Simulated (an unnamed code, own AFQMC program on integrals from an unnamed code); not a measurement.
**CuH (singlet): quantum Monte Carlo beside coupled cluster at distance Cu1–H2 = 1.485 Å, def2-TZVP**

How near does AFQMC come to the top of the ladder for CuH (singlet)?

Computed with the unnamed code, Gaussian basis, and an in-house AFQMC program on its integrals; all values are calculated. Level: def2-TZVP, frozen cores.

To be run: PBE (unrestricted); r2SCAN (unrestricted); PBE0 (unrestricted); B3LYP (unrestricted); wB97M-V (unrestricted); B2PLYP (unrestricted); CCSD(T) on RHF; CCSDT(Q) on RHF; Phaseless AFQMC, CISD trial on RHF; Phaseless AFQMC, single-determinant trial on RHF; UHF.

4 further runs of the same task are left out: 4 that didn't finish.

### Step 1. The system

The geometry derives from a PBE0/def2-TZVP stationary point (not a proven minimum). One bond is set to the value named and the two fragments are kept rigid.

2 atoms, charge 0, spin multiplicity 1.

Atoms are counted from 1 here; the program's logs count them from 0.

Bond lengths: Cu1–H2 1.485 Å.

### Step 2. PBE (unrestricted)

in.yaml reads:

```yaml
crystal:
  periodic: [false, false, false]
  atoms:
    - {symbol: Cu, position_ang: [0.000000, 0.000000, 0.000000]}
    - {symbol: H, position_ang: [0.000000, 0.000000, 1.485034]}
basis:
  gaussian: {orbitals: def2-TZVP}
magnetization: {spin_polarized: true, initial_magnetization: 0}
hamiltonian: {xc: {name: PBE}}
output: {orbitals: {seedname: orbitals}}
```

The run is started by

```
dft run in.yaml --threads 1 --pin off --events-out ev --progress --plain --max-ram 1382MiB
```

The program printed:

```text
Functional definition: PBE
  name "PBE"
  cite "Perdew, Burke & Ernzerhof, Phys. Rev. Lett. 77, 3865 (1996) doi:10.1103/PhysRevLett.77.3865"
  parent pbe
  parameter kappa = 0.804
  parameter beta = 0.06672455060314922
  exchange = pbe_x(kappa = kappa, mu = beta*pi^2/3)
  correlation = pbe_c(beta = beta)
497 factors; their error is unknown
mean field evaluation 1: about -44646.4374 eV, gradient 3.7e1 eV
mean field evaluation 2: about -44480.7416 eV, gradient 2.9e2 eV
mean field evaluation 4: about -44648.8479 eV, gradient 1.6e1 eV
mean field evaluation 8: about -44649.6911 eV, gradient 1.6e-1 eV
mean field evaluation 16: about -44649.6636 eV, gradient 2.2e-5 eV
mean field -44649.66356837 eV, -1640.8448715088 hartree, gradient 2.2e-5 eV, S^2 0.000000; 0 other end points of the search recorded, 0 dependent functions left out
reference -44649.66360559 eV, -1640.8448728763 hartree; 15, 15 occupied and 36, 36 virtual orbitals, 497 factors
Total energy: -44649.66360559 eV, -1640.8448728763 hartree
```

Wall time 1.1 s (1 thread of Intel Xeon Platinum 8488C (Sapphire Rapids), shared host).

From the report: ⟨S²⟩ of the determinant 0.000 (pure singlet: 0.00).

### Step 3. r2SCAN (unrestricted)

in.yaml, as its differences from that of step 2:

```diff
@@ -8,3 +8,2 @@
 magnetization: {spin_polarized: true, initial_magnetization: 0}
-hamiltonian: {xc: {name: PBE}}
-output: {orbitals: {seedname: orbitals}}
+hamiltonian: {xc: {name: r2SCAN}}
```

The command is unchanged.

The program printed:

```text
Functional definition: r2SCAN
  name "r2SCAN"
  cite "Furness, Kaplan, Ning, Perdew & Sun, J. Phys. Chem. Lett. 11, 8208 (2020) doi:10.1021/acs.jpclett.0c02405"
  cite "Furness, Kaplan, Ning, Perdew & Sun, J. Phys. Chem. Lett. 11, 9248 (2020) doi:10.1021/acs.jpclett.0c03077"
  parent r2scan
  parameter k0 = 0.174
  parameter k1 = 0.065
  parameter a1 = 4.9479
  exchange = r2scan_x(k0 = k0, k1 = k1, a1 = a1)
  correlation = r2scan_c
497 factors; their error is unknown
mean field evaluation 1: about -44652.3314 eV, gradient 4.1e1 eV
mean field evaluation 2: about -44490.6688 eV, gradient 2.9e2 eV
mean field evaluation 4: about -44655.2538 eV, gradient 1.3e1 eV
mean field evaluation 8: about -44655.7779 eV, gradient 7.3e-2 eV
mean field -44655.77794024 eV, -1641.0695705305 hartree, gradient 1.0e-5 eV, S^2 0.000000; 0 other end points of the search recorded, 0 dependent functions left out
reference -44655.77795727 eV, -1641.0695711562 hartree; 15, 15 occupied and 36, 36 virtual orbitals, 497 factors
Total energy: -44655.77795727 eV, -1641.0695711562 hartree
```

It took 1.6 s on 1 thread of Intel Xeon Platinum 8488C (Sapphire Rapids), shared host.

From the report: ⟨S²⟩ of the determinant 0.000 (pure singlet: 0.00).

### Step 4. PBE0 (unrestricted)

in.yaml, as its differences from that of step 3:

```diff
@@ -8,2 +8,3 @@
 magnetization: {spin_polarized: true, initial_magnetization: 0}
-hamiltonian: {xc: {name: r2SCAN}}
+hamiltonian: {xc: {name: PBE0}}
+output: {orbitals: {seedname: orbitals}}
```

The command is unchanged.

The program printed:

```text
Functional definition: PBE0
  name "PBE0"
  cite "Adamo & Barone, J. Chem. Phys. 110, 6158 (1999) doi:10.1063/1.478522"
  cite "Perdew, Burke & Ernzerhof, Phys. Rev. Lett. 77, 3865 (1996) doi:10.1103/PhysRevLett.77.3865"
  parent pbe
  parameter a = 0.25
  parameter kappa = 0.804
  parameter beta = 0.06672455060314922
  exchange = (1 - a)*pbe_x(kappa = kappa, mu = beta*pi^2/3) + a*exact_x
  correlation = pbe_c(beta = beta)
521 factors; integrals over basis functions are off by at most 1.1e-3 eV
mean field evaluation 1: about -44646.2059 eV, gradient 4.2e1 eV
mean field evaluation 2: about -44571.9865 eV, gradient 2.1e2 eV
mean field evaluation 4: about -44649.3758 eV, gradient 5.6e0 eV
mean field evaluation 8: about -44649.4831 eV, gradient 2.0e-1 eV
mean field evaluation 16: about -44649.4834 eV, gradient 6.3e-6 eV
mean field -44649.48336037 eV, -1640.8382489866 hartree, gradient 7.2e-6 eV, S^2 0.000000; 0 other end points of the search recorded, 0 dependent functions left out
reference -44649.48338837 eV, -1640.8382500157 hartree; 15, 15 occupied and 36, 36 virtual orbitals, 521 factors
Total energy: -44649.48338837 eV, -1640.8382500157 hartree
```

Run time: 1.8 s. Hardware: 1 thread of Intel Xeon Platinum 8488C (Sapphire Rapids), shared host.

From the report: ⟨S²⟩ of the determinant 0.000 (pure singlet: 0.00).

### Step 5. B3LYP (unrestricted)

in.yaml, as its differences from that of step 4:

```diff
@@ -8,3 +8,2 @@
 magnetization: {spin_polarized: true, initial_magnetization: 0}
-hamiltonian: {xc: {name: PBE0}}
-output: {orbitals: {seedname: orbitals}}
+hamiltonian: {xc: {name: B3LYP}}
```

Launched as before.

The program printed:

```text
Functional definition: B3LYP
  name "B3LYP"
  cite "Stephens, Devlin, Chabalowski & Frisch, J. Phys. Chem. 98, 11623 (1994) doi:10.1021/j100096a001"
  cite "Becke, Phys. Rev. A 38, 3098 (1988) doi:10.1103/PhysRevA.38.3098"
  cite "Lee, Yang & Parr, Phys. Rev. B 37, 785 (1988) doi:10.1103/PhysRevB.37.785"
  cite "Vosko, Wilk & Nusair, Can. J. Phys. 58, 1200 (1980) doi:10.1139/p80-159"
  parameter a0 = 0.2
  parameter ax = 0.72
  parameter ac = 0.81
  exchange = (1 - a0 - ax)*slater_x + ax*b88_x + a0*exact_x
  correlation = (1 - ac)*vwn_rpa_c + ac*lyp_c
521 factors; integrals over basis functions are off by at most 1.1e-3 eV
mean field evaluation 1: about -44654.5282 eV, gradient 4.1e1 eV
mean field evaluation 2: about -44567.7821 eV, gradient 2.3e2 eV
mean field evaluation 4: about -44657.5825 eV, gradient 7.4e0 eV
mean field evaluation 8: about -44657.7607 eV, gradient 2.9e-1 eV
mean field evaluation 16: about -44657.7609 eV, gradient 4.8e-6 eV
mean field -44657.76094723 eV, -1641.1424446930 hartree, gradient 5.2e-6 eV, S^2 0.000000; 0 other end points of the search recorded, 0 dependent functions left out
reference -44657.76113416 eV, -1641.1424515628 hartree; 15, 15 occupied and 36, 36 virtual orbitals, 521 factors
Total energy: -44657.76113416 eV, -1641.1424515628 hartree
```

Run time: 1.5 s. Hardware: 1 thread of Intel Xeon Platinum 8488C (Sapphire Rapids), shared host.

From the report: ⟨S²⟩ of the determinant 0.000 (pure singlet: 0.00).

### Step 6. wB97M-V (unrestricted)

in.yaml, as its differences from that of step 5:

```diff
@@ -8,2 +8,3 @@
 magnetization: {spin_polarized: true, initial_magnetization: 0}
-hamiltonian: {xc: {name: B3LYP}}
+hamiltonian: {xc: {name: wB97M-V}}
+output: {orbitals: {seedname: orbitals}}
```

The command is unchanged.

The program printed:

```text
Functional definition: wB97M-V
  name "wB97M-V"
  cite "Mardirossian & Head-Gordon, J. Chem. Phys. 144, 214110 (2016) doi:10.1063/1.4952647"
  cite "Becke, J. Chem. Phys. 107, 8554 (1997) doi:10.1063/1.475007"
  cite "Vydrov & Van Voorhis, J. Chem. Phys. 133, 244103 (2010) doi:10.1063/1.3521275"
  # Of w^i u^j: cxij and so on, Table III.
  parameter omega = 0.3/bohr
  parameter cx = 0.15
  parameter cx01 = 1.007
  parameter cx10 = 0.259
  parameter css00 = 0.443
  parameter css04 = -1.437
  parameter css10 = -4.535
  parameter css20 = -3.390
  parameter css43 = 4.278
  parameter cos00 = 1.000
  parameter cos10 = 1.358
  parameter cos20 = 2.924
  parameter cos21 = -8.812
  parameter cos60 = -1.390
  parameter cos61 = 9.142
  parameter b = 6.0
  parameter c = 0.01
  gx(w, u) = 1 - cx + cx01*u + cx10*w
  gss(w, u) = css00 + css04*u^4 + css10*w + css20*w^2 + css43*w^4*u^3
  gos(w, u) = cos00 + cos10*w + (cos20 + cos21*u)*w^2 + (cos60 + cos61*u)*w^6
  exchange = spin_sum(e_x_unif_sr(omega)*gx(b97_w, b97_u_x)) + cx*exact_x_sr(omega) + exact_x_lr(omega)
  correlation = spin_sum(e_c_pw_mod_same_spin*gss(b97_w, b97_u_same))
      + integral(e_c_pw_mod_opposite_spin*gos(b97_w_opposite, b97_u_opposite)) + vv10(b, c)
521 factors; integrals over basis functions are off by at most 1.1e-3 eV
100 factors; integrals over basis functions are off by at most 7.8e-5 eV
mean field evaluation 1: about -44650.1476 eV, gradient 4.3e1 eV
mean field evaluation 2: about -44626.6984 eV, gradient 1.4e2 eV
mean field evaluation 4: about -44653.5826 eV, gradient 1.7e0 eV
mean field evaluation 8: about -44653.6072 eV, gradient 1.3e-1 eV
mean field evaluation 16: about -44653.6075 eV, gradient 3.9e-4 eV
mean field -44653.60746788 eV, -1640.9898071425 hartree, gradient 2.5e-5 eV, S^2 0.000000; 0 other end points of the search recorded, 0 dependent functions left out
reference -44653.60751200 eV, -1640.9898087639 hartree; 15, 15 occupied and 36, 36 virtual orbitals, 521 factors
Total energy: -44653.60751200 eV, -1640.9898087639 hartree
```

It took 4.4 s on 1 thread of Intel Xeon Platinum 8488C (Sapphire Rapids), shared host.

From the report: ⟨S²⟩ of the determinant 0.000 (pure singlet: 0.00).

### Step 7. B2PLYP (unrestricted)

in.yaml, as its differences from that of step 6:

```diff
@@ -8,3 +8,3 @@
 magnetization: {spin_polarized: true, initial_magnetization: 0}
-hamiltonian: {xc: {name: wB97M-V}}
-output: {orbitals: {seedname: orbitals}}
+hamiltonian: {xc: {name: B2PLYP}}
+correlation: {electrons: outside_noble_gas}
```

Same command.

The program printed:

```text
Functional definition: B2PLYP
  name "B2PLYP"
  cite "Grimme, J. Chem. Phys. 124, 034108 (2006) doi:10.1063/1.2148954"
  cite "Becke, Phys. Rev. A 38, 3098 (1988) doi:10.1103/PhysRevA.38.3098"
  cite "Lee, Yang & Parr, Phys. Rev. B 37, 785 (1988) doi:10.1103/PhysRevB.37.785"
  parameter a = 0.53
  parameter c = 0.27
  exchange = (1 - a)*b88_x + a*exact_x
  correlation = (1 - c)*lyp_c + c*(mp2_os + mp2_ss)
521 factors; integrals over basis functions are off by at most 1.1e-3 eV
mean field evaluation 1: about -44640.5234 eV, gradient 4.3e1 eV
mean field evaluation 2: about -44640.5488 eV, gradient 4.3e1 eV
mean field evaluation 4: about -44643.8787 eV, gradient 2.8e0 eV
mean field evaluation 8: about -44643.9016 eV, gradient 2.4e-1 eV
mean field evaluation 16: about -44643.9021 eV, gradient 4.2e-5 eV
mean field evaluation 32: about -44641.1871 eV, gradient 6.9e-1 eV
mean field -44643.90205526 eV, -1640.6331398073 hartree, gradient 8.2e-6 eV, S^2 0.000000; 2 other end points of the search recorded, 0 dependent functions left out
9 core orbitals not correlated: weight in the atoms' cores, before any rotation towards them, 1.000 or more for the frozen orbitals, at most 0.000 for the correlated occupied ones
reference -44643.90217352 eV, -1640.6331441530 hartree; 6, 6 occupied and 36, 36 virtual orbitals, 521 factors
second order -15.00071327 eV of doubles, -0.00000000 eV of singles
Total energy: -44647.95236610 eV, -1640.7819859852 hartree
```

Wall time 2.6 s (1 thread of Intel Xeon Platinum 8488C (Sapphire Rapids), shared host).

From the report: ⟨S²⟩ of the determinant 0.000 (pure singlet: 0.00).

### Step 8. CCSD(T) on RHF

in.yaml reads:

```yaml
crystal:
  periodic: [false, false, false]
  atoms:
    - {symbol: Cu, position_ang: [0.000000, 0.000000, 0.000000]}
    - {symbol: H, position_ang: [0.000000, 0.000000, 1.485034]}
basis:
  gaussian: {orbitals: def2-TZVP}
magnetization: {spin_polarized: false}
correlation: {method: ccsd_t, electrons: outside_noble_gas, hamiltonian_folder: ham}
```

The command is unchanged.

The program printed:

```text
Functional definition: HF
  name "HF"
  cite "Fock, Z. Phys. 61, 126 (1930) doi:10.1007/BF01340294"
  parent pbe
  exchange = exact_x
  correlation = 0
521 factors; integrals over basis functions are off by at most 1.1e-3 eV
mean field evaluation 1: about -44608.4913 eV, gradient 6.3e1 eV
mean field evaluation 2: about -44608.4914 eV, gradient 6.3e1 eV
mean field evaluation 4: about -44612.2410 eV, gradient 3.5e0 eV
mean field evaluation 8: about -44612.2931 eV, gradient 9.0e-2 eV
mean field evaluation 16: about -44612.2844 eV, gradient 8.2e-1 eV
mean field -44612.29330243 eV, -1639.4715395659 hartree, gradient 2.0e-6 eV, S^2 0.000000; 1 other end points of the search recorded, 0 dependent functions left out
9 core orbitals not correlated: weight in the atoms' cores, before any rotation towards them, 1.000 or more for the frozen orbitals, at most 0.000 for the correlated occupied ones
reference -44612.29330243 eV, -1639.4715395659 hartree; 6, 6 occupied and 36, 36 virtual orbitals, 521 factors
second order -12.04502595 eV of doubles, -0.00000000 eV of singles
cycle   1  -9.73871966 eV  change     2.3e0 eV  update   1.7e-1
cycle   2  -10.51454613 eV  change   -7.8e-1 eV  update   1.1e-1
cycle   3  -10.67614360 eV  change   -1.6e-1 eV  update   3.4e-2
cycle   4  -10.64794027 eV  change    2.8e-2 eV  update   1.9e-2
cycle   5  -10.62364994 eV  change    2.4e-2 eV  update   1.0e-2
cycle   6  -10.63842918 eV  change   -1.5e-2 eV  update   5.9e-3
cycle   7  -10.64278257 eV  change   -4.4e-3 eV  update   4.1e-3
cycle   8  -10.63957055 eV  change    3.2e-3 eV  update   1.8e-3
cycle   9  -10.64091173 eV  change   -1.3e-3 eV  update   5.9e-4
cycle  10  -10.64129726 eV  change   -3.9e-4 eV  update   2.5e-4
cycle  11  -10.64087874 eV  change    4.2e-4 eV  update   1.1e-4
cycle  12  -10.64075493 eV  change    1.2e-4 eV  update   5.5e-5
cycle  13  -10.64088739 eV  change   -1.3e-4 eV  update   2.1e-5
cycle  14  -10.64083370 eV  change    5.4e-5 eV  update   9.9e-6
cycle  15  -10.64084194 eV  change   -8.2e-6 eV  update   4.7e-6
cycle  16  -10.64085412 eV  change   -1.2e-5 eV  update   1.5e-6
perturbative correction -0.38834176 eV, -0.0142712964 hartree
Total energy: -44623.32249831 eV, -1639.8768550387 hartree
```

Wall time 1.2 s (1 thread of Intel Xeon Platinum 8488C (Sapphire Rapids), shared host).

From the report: correlation -11.0292 eV; T1 0.039; largest double amplitude 0.06.

This run also writes the integrals to the folder ham.

(Part 1 of 2 ends here.)
